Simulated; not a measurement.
# LiMg3: a listed cell, distorted in several ways, part 2 of 2

A set of self-consistent runs on LiMg3 under further strains and shifts, swapped elements, distortions that keep the symmetry, other functionals, to map its energy surface near the listed cell.

DFT PBEsol, scalar-relativistic, plane waves, PAW. The steps go on from the part before.

### 6 A change within the space group

What differs from the listed cell: strain xx, yy, zz, yz, xz, xy = +3.4, +1.4, +2.4, +0.0, +0.0, +0.0 %; atoms moved by 0.06 Å root mean square, at most 0.10 Å.

The input, input.yaml:

```yaml
crystal:
  lattice:
    - [3.2779476346, 0.0, 0.0]
    - [0.0, 5.1218223915, 0.0]
    - [0.0, 0.0, 5.5417263671]
  atoms:
    - { symbol: Li, position: [0.5, 0.0, 0.1657722103] }
    - { symbol: Mg, position: [0.0, 0.0, 0.6640018449] }
    - { symbol: Mg, position: [0.0, 0.5, 0.3178170348] }
    - { symbol: Mg, position: [0.5, 0.5, 0.85240792] }
basis:
  ecutwfc: 420
kpoints:
  mp_grid: { grid: [14, 8, 8] }
hamiltonian:
  xc: pbesol
scf:
  occupations: { method: gaussian, width: 0.1 }
output:
  forces: true
  stress: true
  eigenvalues: true
```

Launch:

```
$ dft run input.yaml --threads 1 --pin off --max-ram 1331MiB --backend cpu --events-out ev --progress --plain --runs-dir out
```

The log of the run (excerpt; [...] marks lines left out):

```text
Warning: RAYON_NUM_THREADS=1 ignored (pool sized by the plan → 1); use --threads N
[...]
Pseudopotentials: kind: paw
Pseudopotential: Li, paw, valence charge 3, recommended cutoff 420 eV (normal), Li.paw
Pseudopotential: Mg, paw, valence charge 10, recommended cutoff 420 eV (normal), Mg.paw
Functional definition: PBEsol
[...]
Crystal: 4 atoms, lattice volume = 93.040 Å³
[...]
  atom   1  Li    -0.00000000     0.00000000     0.02600685
  atom   2  Mg    -0.00000000     0.00000000     0.03243542
  atom   3  Mg     0.00000000    -0.00000000     0.29086627
  atom   4  Mg    -0.00000000     0.00000000    -0.34929305
[...]
--- Stress (GPa, compression-positive) ---
       -2.470872       0.000000      -0.000000
        0.000000      -2.075873       0.000000
       -0.000000       0.000000      -1.284835
  P = ⅓ Tr σ = -1.9439 GPa (-19.439 kbar)
--- Band table (eV; the first three rows and the last of 200) ---
[... band rows left out ...]
[...]
```

Wall time 8.7 s (1 thread of an x86-64 CPU, shared host); peak memory 0.65 GiB.

### 7 Changed: symmetry.detect false, ecutwfc 200 eV

input.yaml: that of step 6 with these lines changed.

```diff
@@ -10,4 +10,5 @@
     - { symbol: Mg, position: [0.5, 0.5, 0.85240792] }
+  symmetry: { detect: false }
 basis:
-  ecutwfc: 420
+  ecutwfc: "200 eV"
 kpoints:
@@ -20,3 +21,3 @@
   forces: true
+  eigenvalues: true
   stress: true
-  eigenvalues: true
```

Launch:

```
$ dft run input.yaml --threads 1 --pin off --max-ram 1331MiB --backend cpu --events-out ev --progress --plain --runs-dir out
```

The log of the run (excerpt; [...] marks lines left out):

```text
Warning: basis.ecutwfc = 200 eV is below the records' recommended 420 eV, and the density's cutoff is lower with it unless basis.ecutrho_ratio is high enough to keep the records' density cutoff: compare with a run at a higher cutoff
Warning: RAYON_NUM_THREADS=1 ignored (pool sized by the plan → 1); use --threads N
[...]
Pseudopotentials: kind: paw
Pseudopotential: Li, paw, valence charge 3, recommended cutoff 420 eV (normal), Li.paw
Pseudopotential: Mg, paw, valence charge 10, recommended cutoff 420 eV (normal), Mg.paw
Functional definition: PBEsol
[...]
Entropy (-TS):   -0.009157 eV (-2.289 meV/atom)
Fermi energy:    4.160945 eV
[...]
--- Forces (eV/Å), atoms counted from 1 ---
  atom   1  Li     0.00000000    -0.00000001     0.03001758
  atom   2  Mg    -0.00000000    -0.00000001     0.02918791
  atom   3  Mg     0.00000000     0.00000001     0.30665728
  atom   4  Mg    -0.00000000     0.00000001    -0.36582352
[...]
--- Stress (GPa, compression-positive) ---
       -2.659393       0.000000      -0.000000
        0.000000      -1.978571       0.000000
       -0.000000       0.000000      -1.477617
  P = ⅓ Tr σ = -2.0385 GPa (-20.385 kbar)
--- Band table (eV; the first three rows and the last of 452) ---
[... band rows left out ...]
[...]
```

Wall time 7.4 s (1 thread of an x86-64 CPU, shared host); peak memory 0.58 GiB.

```
    run     ending  energy change  pressure (GPa)  gap (eV)  force (eV/Å)  cycles   time
 step 6  converged              0            -1.9      0.00          0.35       6  8.7 s
variant  converged  +1.40 eV/atom            -2.0      0.00          0.37       6  7.4 s
```

Changing the use of symmetry and cutoff moves the energy by +1.40 eV/atom. The lower cutoff gives the higher energy: the smaller basis describes the state less well. The log warns that the cutoff is under what these potentials recommend, so the shift is basis error. These settings are too coarse to quote as the system's properties.

### 8 A distortion that keeps the symmetry

What differs from the listed cell: strain xx, yy, zz, yz, xz, xy = +1.1, +1.1, -1.9, +0.0, +0.0, +0.0 %; atoms moved by 0.06 Å root mean square, at most 0.10 Å.

The input, input.yaml:

```yaml
crystal:
  lattice:
    - [3.2054213394, 0.0, 0.0]
    - [0.0, 5.1035418916, 0.0]
    - [0.0, 0.0, 5.3065654484]
  atoms:
    - { symbol: Li, position: [0.5, 0.0, 0.1720729736] }
    - { symbol: Mg, position: [0.0, 0.0, 0.6495979284] }
    - { symbol: Mg, position: [0.0, 0.5, 0.3397486687] }
    - { symbol: Mg, position: [0.5, 0.5, 0.8385794393] }
basis:
  ecutwfc: 420
kpoints:
  mp_grid: { grid: [14, 8, 8] }
hamiltonian:
  xc: pbesol
scf:
  occupations: { method: gaussian, width: 0.1 }
output:
  forces: true
  stress: true
  eigenvalues: true
```

Launch:

```
$ dft run input.yaml --threads 1 --pin off --max-ram 1331MiB --backend cpu --events-out ev --progress --plain --runs-dir out
```

The log of the run (excerpt; [...] marks lines left out):

```text
Warning: RAYON_NUM_THREADS=1 ignored (pool sized by the plan → 1); use --threads N
[...]
Pseudopotentials: kind: paw
Pseudopotential: Li, paw, valence charge 3, recommended cutoff 420 eV (normal), Li.paw
Pseudopotential: Mg, paw, valence charge 10, recommended cutoff 420 eV (normal), Mg.paw
Functional definition: PBEsol
[...]
Crystal: 4 atoms, lattice volume = 86.810 Å³
[...]
  atom   1  Li     0.00000000     0.00000000    -0.11936581
  atom   2  Mg     0.00000000     0.00000000     0.32696117
  atom   3  Mg     0.00000000     0.00000000    -0.25624418
  atom   4  Mg     0.00000000     0.00000000     0.04861141
[...]
--- Stress (GPa, compression-positive) ---
       -0.689768       0.000000       0.000000
        0.000000      -0.679738       0.000000
        0.000000       0.000000       1.411933
  P = ⅓ Tr σ = 0.0141 GPa (0.141 kbar)
--- Band table (eV; the first three rows and the last of 200) ---
[... band rows left out ...]
[...]
```

It took 8.4 s on 1 thread of an x86-64 CPU, shared host; peak memory 0.64 GiB.

### 9 A distortion of lower symmetry

Against the listed cell: strain xx, yy, zz, yz, xz, xy = +4.2, +9.3, -2.2, +0.0, +0.0, +3.8 %; atoms moved by 0.15 Å root mean square, at most 0.25 Å.

The input, input.yaml:

```yaml
crystal:
  lattice:
    - [3.3027676036, 0.1212152766, 0.0]
    - [0.1931067175, 5.5213674619, 0.0]
    - [0.0, 0.0, 5.2888215373]
  atoms:
    - { symbol: Li, position: [0.5, 0.0, 0.121729577] }
    - { symbol: Mg, position: [0.0, 0.0, 0.6732156984] }
    - { symbol: Mg, position: [0.0, 0.5, 0.3438579144] }
    - { symbol: Mg, position: [0.5, 0.5, 0.8611958201] }
basis:
  ecutwfc: 420
kpoints:
  mp_grid: { grid: [14, 8, 8] }
hamiltonian:
  xc: pbesol
scf:
  occupations: { method: gaussian, width: 0.1 }
output:
  forces: true
  stress: true
  eigenvalues: true
```

Launch:

```
$ dft run input.yaml --threads 1 --pin off --max-ram 1331MiB --backend cpu --events-out ev --progress --plain --runs-dir out
```

The log of the run (excerpt; [...] marks lines left out):

```text
Warning: RAYON_NUM_THREADS=1 ignored (pool sized by the plan → 1); use --threads N
[...]
Pseudopotentials: kind: paw
Pseudopotential: Li, paw, valence charge 3, recommended cutoff 420 eV (normal), Li.paw
Pseudopotential: Mg, paw, valence charge 10, recommended cutoff 420 eV (normal), Mg.paw
Functional definition: PBEsol
[...]
Crystal: 4 atoms, lattice volume = 96.322 Å³
[...]
  atom   1  Li     0.00000000     0.00000000     0.55544438
  atom   2  Mg    -0.00000000     0.00000000    -0.30990751
  atom   3  Mg    -0.00000000    -0.00000000     0.09430230
  atom   4  Mg    -0.00000000    -0.00000000    -0.33982738
[...]
--- Stress (GPa, compression-positive) ---
       -2.616687      -0.439408       0.000000
       -0.439408      -4.260209       0.000000
        0.000000       0.000000       0.656191
  P = ⅓ Tr σ = -2.0736 GPa (-20.736 kbar)
--- Band table (eV; the first three rows and the last of 290) ---
[... band rows left out ...]
[...]
```

Run time: 14 s. Hardware: 1 thread of an x86-64 CPU, shared host; peak memory 0.8 GiB.

### 10 Summary of results

The summary covers parts 1 to 2.

```
step                                          case  energy (meV/atom)  pressure (GPa)  largest force (eV/Å)  gap on the mesh (eV)
   2  another functional, on a distorted cell: LDA                n/a            -2.1                  0.05                  0.00
   4   one element swapped, cell strained: Mg → Ca                n/a             1.7                  0.35                  0.00
   5                    a change within a subgroup               +0.0            -1.8                  0.76                  0.00
   6               a change within the space group             -37.8*            -1.9                  0.35                  0.00
   8          a distortion that keeps the symmetry             -44.8*             0.0                  0.33                  0.00
   9                a distortion of lower symmetry             +16.4*            -2.1                  0.56                  0.00
```

Energies are counted from step 5, with the smearing taken to zero; a star marks another k mesh, which can shift energies by itself, so starred rows don't rank against the others. Other atoms or functionals have another zero of energy (n/a). A gap of 0.00 means none on the mesh at this level.

What this shows: Among the distorted cells of the listed formula and level the largest force, 0.76 eV/Å, acts on Mg4 in step 5. The pressure is 0.0 GPa in the smallest cell and -2.1 GPa in the largest; between them shape and moved atoms count too. The distorted cells of the listed formula and level show no gap on the mesh.
